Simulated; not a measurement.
# Sn3Se: a test of stability by relaxation, part 3 of 4

This session takes Sn3Se and sets out to relax the cell and disturb the structure and relax it again.

DFT PBE+D3(BJ), scalar-relativistic, plane waves, PAW. The steps go on from the part before.

### Step 9. Relaxing from there

The input, input.yaml:

```yaml
crystal:
  lattice:
    - [4.679902046, 0.0, 0.0]
    - [0.0, 4.679902046, 0.0]
    - [0.0, 0.0, 9.3598040921]
  atoms:
    - { symbol: Sn, position: [0.0041606619, 0.5034262669, 0.2479437999] }
    - { symbol: Sn, position: [-0.0041606619, 0.4965737331, 0.7520562001] }
    - { symbol: Sn, position: [0.4971972987, -0.0020269854, 0.2502128163] }
    - { symbol: Sn, position: [0.5028027013, 0.0020269854, 0.7497871837] }
    - { symbol: Sn, position: [0.4961322931, 0.5026359288, -0.0042662894] }
    - { symbol: Sn, position: [0.5038677069, 0.4973640712, 0.5042662894] }
    - { symbol: Se, position: [0.0032131328, -0.0007419612, 0.5046630385] }
    - { symbol: Se, position: [-0.0032131328, 0.0007419612, -0.0046630385] }
basis:
  ecutwfc: 420
kpoints:
  mp_grid: { grid: [8, 8, 4] }
hamiltonian:
  xc: pbe
  dispersion: d3bj
scf:
  occupations: { method: gaussian, width: 0.15 }
output:
  forces: true
  stress: true
  eigenvalues: true
relax:
  adjacent_minimum: "off"
  f_tol: 0.01
  max_steps: 80
  cell: { stress_tol: 0.1 }
```

Launch:

```console
$ dft run input.yaml --threads 2 --pin off --max-ram 5120MiB --backend cpu --events-out ev --progress --plain --runs-dir out
```

Standard output:

```text
Warning: RAYON_NUM_THREADS=2 ignored (pool sized by the plan → 2); use --threads N
Engine: dft, aarch64-unknown-linux-gnu
Pseudopotentials: kind: paw
Pseudopotential: Sn, paw, valence charge 14, recommended cutoff 420 eV (normal), Sn.paw
Pseudopotential: Se, paw, valence charge 16, recommended cutoff 420 eV (normal), Se.paw
Functional definition: PBE
  parameter kappa = 0.804
  parameter beta = 0.06672455060314922
  exchange = pbe_x(kappa = kappa, mu = beta*pi^2/3)
  correlation = pbe_c(beta = beta)
Crystal: 8 atoms, lattice volume = 204.994 Å³
Basis set: ecut = 420 eV, 3991 PW (Γ), exchange–correlation on 64×64×128 points (8 copies of the dense FFT grid, shifted against one another)
Bands: 70, of which v1, the nominal top of the filled ones, is band 58 counted from 1 (57 counted from 0)
Symmetry: 1 space group operations
Space group: P1 (ITA 1), of the structure as read, at distance tolerance 5.9e-5 Å
k-points: 132 of 256 (time reversal used)
Non-local potential: Sn, projectors of the file, l = 0: 2, l = 1: 2, l = 2: 2, l = 3: 2
Non-local potential: Se, projectors of the file, l = 0: 2, l = 1: 2, l = 2: 3, l = 3: 1
PAW form: soft (Blöchl's): semilocal exchange-correlation on the pseudo side does not see the compensation charge
PAW one-centre angular grid: Sn, 590 points (default); XC on 64 Gauss nodes
PAW one-centre angular grid: Se, 590 points (default); XC on 64 Gauss nodes
Initial density: superposition of atomic densities (neutral atoms: chi_scale 0, normalization atom), corrected by the library's trained network
Initial wavefunctions: pseudopotential atomic-orbital guess
Functional: x = pbe(κ = 0.804, μ = 0.2195149727645171), c = pbe(β = 0.06672455060314922)
SCF iter   1: F=—  HF=-47086.087540 eV  |F-HF|=—  |Δ(HF+E_count)|=         —  Δρ=2.41e-3  dr2=2.15e-2  ethr=1.77e-3  ⟨swp⟩=8.1  Hψ=36896  notcnv=0  defer=2
preconditioner: auto → Kerker (q_TF=auto, 2.481 Å⁻¹)  [metal: Δε(μ)=0.008 eV  Ē_g=17.980 eV  σ=0.150 eV  W_gap=0.03  n_scr=54 (ndim 8)  ℏωp=25.4 eV  f_vac=0.000  D(μ)=6.43/eV (n_scr^D=46)]
SCF iter   2: F=—  HF=-47086.079678 eV  |F-HF|=—  |Δ(HF+E_count)|=   7.86e-3  Δρ=1.50e-3  dr2=7.34e-3  ethr=1.85e-5  ⟨swp⟩=2.0  Hψ=16801  notcnv=0  defer=2
SCF iter   3: F=—  HF=-47086.078112 eV  |F-HF|=—  |Δ(HF+E_count)|=   1.57e-3  Δρ=5.38e-4  dr2=1.21e-3  ethr=6.33e-6  ⟨swp⟩=3.0  Hψ=17460  notcnv=0  defer=2
SCF iter   4: F=—  HF=-47086.077747 eV  |F-HF|=—  |Δ(HF+E_count)|=   3.65e-4  Δρ=2.57e-4  dr2=2.49e-4  ethr=1.04e-6  ⟨swp⟩=2.0  Hψ=10948  notcnv=0  defer=2
SCF iter   5: F=—  HF=-47086.077696 eV  |F-HF|=—  |Δ(HF+E_count)|=   5.03e-5  Δρ=9.05e-5  dr2=1.59e-5  ethr=2.14e-7  ⟨swp⟩=2.0  Hψ=15152  notcnv=0  defer=2
SCF iter   6: F=—  HF=-47086.077705 eV  |F-HF|=—  |Δ(HF+E_count)|=   8.85e-6  Δρ=3.35e-5  dr2=4.17e-6  ethr=1.37e-8  ⟨swp⟩=2.0  Hψ=16460  notcnv=0  defer=2
SCF iter   7: F=—  HF=-47086.077705 eV  |F-HF|=—  |Δ(HF+E_count)|=   4.72e-7  Δρ=1.00e-5  dr2=2.00e-7  ethr=3.60e-9  ⟨swp⟩=2.0  Hψ=16473  notcnv=0  defer=2
SCF iter   8: F=-47086.077705 eV  HF=-47086.077705 eV  |F-HF|=6.11e-10  |Δ(HF+E_count)|=   7.85e-8  Δρ=1.78e-6  dr2=4.90e-9  ethr=8.62e-11  ⟨swp⟩=9.9  Hψ=35996  notcnv=0
SCF 1 converged in 8 iterations: F = -47086.077705 eV  dr2 = 4.90e-9
relax step   1: F+E_penalty+E_count = -47086.07770468 eV  Δ(F+E_penalty+E_count) = +0.000e0 eV  max|allowed force component| = 1.062e-1 eV/Å  Δτ_max = 0.0000 Å  P = -0.147 GPa  Ω = 204.994 Å³  (8 SCF iters, dr2 threshold 1.00e-7 eV, accepted)
Crystal: 8 atoms, lattice volume = 204.162 Å³
Basis set: ecut = 420 eV, 3937 PW (Γ), exchange–correlation on 64×64×128 points (8 copies of the dense FFT grid, shifted against one another)
Initial density: handed on by an earlier stage of this run
Initial wavefunctions: those handed on with the density
iter 1 solved again at ethr=7.22e-6 eV; its pass at ethr=3.10e-3 eV (dr2=8.38e-3 eV) is discarded
SCF iter   1: F=—  HF=-47086.086354 eV  |F-HF|=—  |Δ(HF+E_count)|=         —  Δρ=9.75e-4  dr2=8.28e-3  ethr=7.22e-6  ⟨swp⟩=2.0  Hψ=38456  notcnv=0
preconditioner: auto → Kerker (q_TF=auto, 2.483 Å⁻¹)  [metal: Δε(μ)=0.017 eV  Ē_g=18.005 eV  σ=0.150 eV  W_gap=0.06  n_scr=54 (ndim 8)  ℏωp=25.5 eV  f_vac=0.000  D(μ)=6.66/eV (n_scr^D=54)]
SCF iter   2: F=—  HF=-47086.085686 eV  |F-HF|=—  |Δ(HF+E_count)|=   6.68e-4  Δρ=5.68e-4  dr2=3.52e-3  ethr=7.13e-6  ⟨swp⟩=1.0  Hψ=9240  notcnv=0
SCF iter   3: F=—  HF=-47086.085261 eV  |F-HF|=—  |Δ(HF+E_count)|=   4.25e-4  Δρ=1.16e-4  dr2=1.37e-4  ethr=3.03e-6  ⟨swp⟩=1.7  Hψ=9465  notcnv=0
SCF iter   4: F=—  HF=-47086.085259 eV  |F-HF|=—  |Δ(HF+E_count)|=   1.84e-6  Δρ=5.58e-5  dr2=8.55e-6  ethr=1.18e-7  ⟨swp⟩=2.0  Hψ=16943  notcnv=0
SCF iter   5: F=—  HF=-47086.085258 eV  |F-HF|=—  |Δ(HF+E_count)|=   1.33e-6  Δρ=1.92e-5  dr2=1.13e-6  ethr=7.37e-9  ⟨swp⟩=2.0  Hψ=16934  notcnv=0
SCF iter   6: F=-47086.085258 eV  HF=-47086.085258 eV  |F-HF|=2.48e-8  |Δ(HF+E_count)|=   3.25e-8  Δρ=9.11e-6  dr2=2.42e-7  ethr=6.08e-10  ⟨swp⟩=7.4  Hψ=38180  notcnv=0
SCF 2 converged in 6 iterations: F = -47086.085258 eV  dr2 = 2.42e-7
relax step   2: F+E_penalty+E_count = -47086.08525804 eV  Δ(F+E_penalty+E_count) = -7.553e-3 eV  max|allowed force component| = 2.425e-2 eV/Å  Δτ_max = 0.0364 Å  P = +0.028 GPa  Ω = 204.162 Å³  energy of the carried Pulay correction = +1.581e-4 eV  (6 SCF iters, dr2 threshold 7.05e-7 eV, accepted)
Crystal: 8 atoms, lattice volume = 204.378 Å³
iter 1 solved again at ethr=1.10e-6 eV; its pass at ethr=3.10e-3 eV (dr2=1.28e-3 eV) is discarded
SCF iter   1: F=—  HF=-47086.086040 eV  |F-HF|=—  |Δ(HF+E_count)|=         —  Δρ=4.30e-4  dr2=1.27e-3  ethr=1.10e-6  ⟨swp⟩=2.5  Hψ=37587  notcnv=0
preconditioner: auto → Kerker (q_TF=auto, 2.483 Å⁻¹)  [metal: Δε(μ)=0.009 eV  Ē_g=17.999 eV  σ=0.150 eV  W_gap=0.03  n_scr=54 (ndim 8)  ℏωp=25.4 eV  f_vac=0.000  D(μ)=6.66/eV (n_scr^D=54)]
SCF iter   2: F=—  HF=-47086.085921 eV  |F-HF|=—  |Δ(HF+E_count)|=   1.19e-4  Δρ=2.45e-4  dr2=5.19e-4  ethr=1.09e-6  ⟨swp⟩=1.0  Hψ=9240  notcnv=0
SCF iter   3: F=—  HF=-47086.085852 eV  |F-HF|=—  |Δ(HF+E_count)|=   6.87e-5  Δρ=5.01e-5  dr2=2.29e-5  ethr=4.47e-7  ⟨swp⟩=2.0  Hψ=9848  notcnv=0
SCF iter   4: F=—  HF=-47086.085857 eV  |F-HF|=—  |Δ(HF+E_count)|=   4.82e-6  Δρ=2.20e-5  dr2=1.42e-6  ethr=1.97e-8  ⟨swp⟩=2.0  Hψ=16528  notcnv=0
SCF iter   5: F=—  HF=-47086.085857 eV  |F-HF|=—  |Δ(HF+E_count)|=   3.16e-7  Δρ=7.56e-6  dr2=2.38e-7  ethr=1.22e-9  ⟨swp⟩=2.0  Hψ=16942  notcnv=0
SCF iter   6: F=—  HF=-47086.085857 eV  |F-HF|=—  |Δ(HF+E_count)|=   9.23e-9  Δρ=3.89e-6  dr2=4.40e-8  ethr=2.05e-10  ⟨swp⟩=2.0  Hψ=16698  notcnv=0
SCF iter   7: F=-47086.085857 eV  HF=-47086.085857 eV  |F-HF|=2.17e-9  |Δ(HF+E_count)|=   6.59e-9  Δρ=9.43e-7  dr2=4.13e-9  ethr=3.17e-11  ⟨swp⟩=6.0  Hψ=30199  notcnv=0
SCF 3 converged in 7 iterations: F = -47086.085857 eV  dr2 = 4.13e-9
relax step   3: F+E_penalty+E_count = -47086.08585685 eV  Δ(F+E_penalty+E_count) = -5.988e-4 eV  max|allowed force component| = 4.805e-3 eV/Å  Δτ_max = 0.0152 Å  P = -0.029 GPa  Ω = 204.378 Å³  energy of the carried Pulay correction = +1.170e-4 eV  (7 SCF iters, dr2 threshold 3.68e-8 eV, accepted)
[... 12 lines left out ...]
relax step   4: F+E_penalty+E_count = -47086.08594596 eV  Δ(F+E_penalty+E_count) = -8.911e-5 eV  max|allowed force component| = 5.007e-3 eV/Å  Δτ_max = 0.0025 Å  P = +0.013 GPa  Ω = 204.211 Å³  energy of the carried Pulay correction = +1.488e-4 eV  (7 SCF iters, accepted)
[... 13 lines left out ...]
relax step   5: F+E_penalty+E_count = -47086.08620356 eV  Δ(F+E_penalty+E_count) = -2.576e-4 eV  max|allowed force component| = 9.297e-3 eV/Å  Δτ_max = 0.0079 Å  P = +0.059 GPa  Ω = 204.043 Å³  energy of the carried Pulay correction = +1.809e-4 eV  (8 SCF iters, accepted)
[... 11 lines left out ...]
relax step   6: F+E_penalty+E_count = -47086.08731937 eV  Δ(F+E_penalty+E_count) = -1.116e-3 eV  max|allowed force component| = 1.494e-2 eV/Å  Δτ_max = 0.0140 Å  P = +0.078 GPa  Ω = 203.985 Å³  energy of the carried Pulay correction = +1.917e-4 eV  (6 SCF iters, dr2 threshold 3.84e-8 eV, accepted)
[... 11 lines left out ...]
relax step   7: F+E_penalty+E_count = -47086.09115436 eV  Δ(F+E_penalty+E_count) = -3.835e-3 eV  max|allowed force component| = 2.291e-2 eV/Å  Δτ_max = 0.0233 Å  P = +0.242 GPa  Ω = 203.424 Å³  energy of the carried Pulay correction = +2.990e-4 eV  (6 SCF iters, dr2 threshold 1.87e-7 eV, accepted)
[... 10 lines left out ...]
relax step   8: F+E_penalty+E_count = -47086.10136007 eV  Δ(F+E_penalty+E_count) = -1.021e-2 eV  max|allowed force component| = 3.603e-2 eV/Å  Δτ_max = 0.0326 Å  P = +0.410 GPa  Ω = 202.922 Å³  energy of the carried Pulay correction = +3.950e-4 eV  (6 SCF iters, dr2 threshold 8.00e-7 eV, accepted)
Crystal: 8 atoms, lattice volume = 202.663 Å³
Basis set: ecut = 420 eV, 3969 PW (Γ), exchange–correlation on 64×64×128 points (8 copies of the dense FFT grid, shifted against one another)
iter 1 solved again at ethr=8.30e-6 eV; its pass at ethr=3.10e-3 eV (dr2=9.63e-3 eV) is discarded
SCF iter   1: F=—  HF=-47086.121818 eV  |F-HF|=—  |Δ(HF+E_count)|=         —  Δρ=1.77e-3  dr2=9.56e-3  ethr=8.30e-6  ⟨swp⟩=2.5  Hψ=50709  notcnv=0
preconditioner: auto → Kerker (q_TF=auto, 2.486 Å⁻¹)  [metal: Δε(μ)=0.004 eV  Ē_g=18.032 eV  σ=0.150 eV  W_gap=0.02  n_scr=54 (ndim 8)  ℏωp=25.6 eV  f_vac=0.000  D(μ)=5.57/eV (n_scr^D=38)]
SCF iter   2: F=—  HF=-47086.120229 eV  |F-HF|=—  |Δ(HF+E_count)|=   1.59e-3  Δρ=9.50e-4  dr2=3.62e-3  ethr=8.24e-6  ⟨swp⟩=1.0  Hψ=9247  notcnv=0
SCF iter   3: F=—  HF=-47086.119596 eV  |F-HF|=—  |Δ(HF+E_count)|=   6.34e-4  Δρ=1.77e-4  dr2=1.51e-4  ethr=3.12e-6  ⟨swp⟩=2.0  Hψ=16936  notcnv=0
SCF iter   4: F=—  HF=-47086.119681 eV  |F-HF|=—  |Δ(HF+E_count)|=   8.58e-5  Δρ=5.00e-5  dr2=1.74e-5  ethr=1.30e-7  ⟨swp⟩=2.0  Hψ=16884  notcnv=0
SCF iter   5: F=—  HF=-47086.119674 eV  |F-HF|=—  |Δ(HF+E_count)|=   6.99e-6  Δρ=2.45e-5  dr2=3.22e-6  ethr=1.50e-8  ⟨swp⟩=2.0  Hψ=16928  notcnv=0
SCF iter   6: F=-47086.119674 eV  HF=-47086.119674 eV  |F-HF|=7.54e-8  |Δ(HF+E_count)|=   8.04e-8  Δρ=1.08e-5  dr2=3.48e-7  ethr=6.90e-10  ⟨swp⟩=8.1  Hψ=42864  notcnv=0
SCF 9 converged in 6 iterations: F = -47086.119674 eV  dr2 = 3.48e-7
relax step   9: F+E_penalty+E_count = -47086.11967429 eV  Δ(F+E_penalty+E_count) = -1.831e-2 eV  max|allowed force component| = 5.513e-2 eV/Å  Δτ_max = 0.0306 Å  P = +0.516 GPa  Ω = 202.663 Å³  energy of the carried Pulay correction = +4.448e-4 eV  (6 SCF iters, dr2 threshold 8.00e-7 eV, accepted)
Crystal: 8 atoms, lattice volume = 202.781 Å³
Basis set: ecut = 420 eV, 3967 PW (Γ), exchange–correlation on 64×64×128 points (8 copies of the dense FFT grid, shifted against one another)
iter 1 solved again at ethr=1.03e-5 eV; its pass at ethr=3.10e-3 eV (dr2=1.19e-2 eV) is discarded
SCF iter   1: F=—  HF=-47086.146797 eV  |F-HF|=—  |Δ(HF+E_count)|=         —  Δρ=1.31e-3  dr2=1.20e-2  ethr=1.03e-5  ⟨swp⟩=2.5  Hψ=50201  notcnv=0
preconditioner: auto → Kerker (q_TF=auto, 2.486 Å⁻¹)  [metal: Δε(μ)=0.009 eV  Ē_g=18.030 eV  σ=0.150 eV  W_gap=0.03  n_scr=54 (ndim 8)  ℏωp=25.5 eV  f_vac=0.000  D(μ)=5.50/eV (n_scr^D=38)]
SCF iter   2: F=—  HF=-47086.145634 eV  |F-HF|=—  |Δ(HF+E_count)|=   1.16e-3  Δρ=7.48e-4  dr2=5.23e-3  ethr=1.03e-5  ⟨swp⟩=1.0  Hψ=9240  notcnv=0
Step cancelled. What follows is not a result of the run: it is the report of the last solve that finished, which converged after 6 SCF iterations.
Free energy (F): -47086.119674 eV
Harris-Foulkes:  -47086.119674 eV  (|F-HF|=7.54e-8)
Internal energy: -47086.057085 eV  (E = F + TS)
E sigma→0 (E₀):  -47086.088380 eV
Entropy (-TS):   -0.062589 eV (-7.824 meV/atom)
Fermi energy:    11.229015 eV
--- Per-component energies (eV) ---
  E_band       = -1158.138482
  E_kinetic    = 1352.746237
  E_local      = -9312.222624  (includes V_loc(G=0)·N_el)
  E_nonlocal   = -1386.773371
  E_hartree    = 5319.260559
  E_xc         = -2507.969394
  E_vxc        = -776.668485  (∫ρ·V_xc dr)
  E_paw        = -28627.911094  (= ΣΔE_a)
  E_vpaw       = -1673.728337  (= ΣTr[D̂ρ^β])
  E_aug_tail   = -0.001119  (compensation charges beyond the density's cutoff)
  E_ewald      = -11920.015903
  E_disp       = -3.170376  (pairwise vdW)
  E_smearing   = -0.062589  (= −TS)
  E_closure    = -0.000000  (closes the sum)
  Σ components = -47086.119674   (vs F -47086.119674, Δ=0.00e0)
--- Forces (eV/Å), atoms counted from 1 ---
  atom   1  Sn    -0.01171928     0.00671697    -0.02238456
  atom   2  Sn    -0.01779024    -0.00309360     0.00809873
  atom   3  Sn    -0.01399563     0.00944435     0.01701637
  atom   4  Sn     0.01122921     0.00626989     0.00246802
  atom   5  Sn    -0.03003019     0.01369271     0.03163921
  atom   6  Sn     0.05513654    -0.02797378    -0.03233437
  atom   7  Se     0.00958574     0.00344394     0.01308484
  atom   8  Se    -0.00239352    -0.00851633    -0.01758343
  max |Σ_I F_I| component: 2.26e-5 eV/Å
--- Stress (GPa, compression-positive) ---
        0.156096       0.039095       0.009656
        0.039095      -0.004464       0.012180
        0.009656       0.012180       1.304435
  P = ⅓ Tr σ = 0.4854 GPa (4.854 kbar)
--- Band table (eV; the first three rows and the last of 132) ---
  k-point 0: bands = ["-36.9200", "-36.9193", "-36.9155", "-36.9149", "-36.9121", "-36.9081", "-36.9079", "-36.9065", "-36.9039", "-36.9025", "-10.6513", "-10.6356", "-10.6331", "-10.6264", "-10.6087", "-10.5966", "-10.5881", "-10.5826", "-10.5555", "-10.5455", "-10.5446", "-10.5406", "-10.5298", "-10.5279", "-10.5084", "-10.5050", "-10.5025", "-10.5020", "-10.4797", "-10.4764", "-10.4685", "-10.4670", "-10.4354", "-10.4234", "-10.4019", "-10.3827", "-10.3718", "-10.3634", "-10.3372", "-10.3139", "-2.6170", "-2.2496", "1.2658", "2.0048", "4.1148", "6.1255", "6.4082", "6.6282", "6.7138", "6.7650", "7.0969", "7.7803", "7.7988", "9.2483", "9.3317", "9.3894", "10.8487", "11.1289", "11.1538", "11.4697", "13.0077", "13.3642", "13.5383", "13.6312", "13.7234", "13.7366", "13.7554", "15.4318", "15.6158", "15.7272"]
  k-point 1: bands = ["-36.9200", "-36.9193", "-36.9155", "-36.9149", "-36.9121", "-36.9081", "-36.9079", "-36.9065", "-36.9039", "-36.9025", "-10.6507", "-10.6306", "-10.6251", "-10.6232", "-10.6086", "-10.5920", "-10.5844", "-10.5812", "-10.5657", "-10.5645", "-10.5630", "-10.5409", "-10.5393", "-10.5314", "-10.5172", "-10.5138", "-10.4995", "-10.4939", "-10.4728", "-10.4635", "-10.4477", "-10.4424", "-10.4356", "-10.4282", "-10.4019", "-10.3832", "-10.3807", "-10.3731", "-10.3372", "-10.3139", "-2.5718", "-2.3110", "1.3949", "1.9233", "4.2037", "5.2196", "6.6591", "6.7648", "6.8494", "7.0617", "7.5062", "7.5653", "7.6226", "9.3525", "9.6344", "9.7298", "10.8139", "10.9452", "10.9524", "11.5089", "11.6424", "12.9477", "13.4331", "13.5266", "13.5938", "13.6952", "14.8239", "15.8640", "15.9627", "16.0475"]
  k-point 2: bands = ["-36.9200", "-36.9193", "-36.9155", "-36.9149", "-36.9121", "-36.9081", "-36.9079", "-36.9065", "-36.9039", "-36.9025", "-10.6501", "-10.6300", "-10.6088", "-10.6066", "-10.6047", "-10.5947", "-10.5938", "-10.5833", "-10.5817", "-10.5763", "-10.5700", "-10.5573", "-10.5367", "-10.5339", "-10.5192", "-10.5153", "-10.4992", "-10.4928", "-10.4649", "-10.4462", "-10.4455", "-10.4402", "-10.4135", "-10.4069", "-10.4031", "-10.4017", "-10.3955", "-10.3825", "-10.3372", "-10.3139", "-2.4755", "-2.4232", "1.6377", "1.7283", "4.4793", "4.5948", "6.7562", "6.7745", "7.0806", "7.1135", "7.1997", "7.2502", "8.7886", "8.9789", "10.2441", "10.3172", "10.4052", "10.4591", "10.7166", "10.8733", "12.0265", "12.1387", "13.3035", "13.4072", "13.4514", "13.5600", "16.1865", "16.2262", "16.6493", "16.6977"]
  k-point 131: bands = ["-36.9200", "-36.9193", "-36.9156", "-36.9149", "-36.9121", "-36.9080", "-36.9079", "-36.9065", "-36.9039", "-36.9025", "-10.6085", "-10.6045", "-10.6032", "-10.5888", "-10.5860", "-10.5816", "-10.5698", "-10.5692", "-10.5607", "-10.5495", "-10.5436", "-10.5406", "-10.5356", "-10.5339", "-10.5244", "-10.5154", "-10.4972", "-10.4724", "-10.4557", "-10.4519", "-10.4489", "-10.4443", "-10.4342", "-10.4314", "-10.4269", "-10.4188", "-10.4104", "-10.4099", "-10.3932", "-10.3914", "-1.8517", "-1.8200", "3.4551", "3.5290", "3.5452", "3.6216", "3.6899", "3.7630", "6.4028", "6.5205", "7.0105", "7.0303", "7.1833", "7.1953", "7.7126", "7.7221", "11.0212", "11.3180", "12.6676", "12.7246", "12.9011", "12.9634", "14.2598", "14.2733", "15.4554", "15.5035", "15.6319", "15.6772", "17.6112", "17.6729"]
End of that report.
Error: SIGTERM received: cancelled by the caller after 2 completed SCF iterations
```

Wall time 14 min (2 threads of Arm Neoverse V2, shared host).

Time ran out before the run ended; nothing from it is used below.

[end of part 3 of 4]
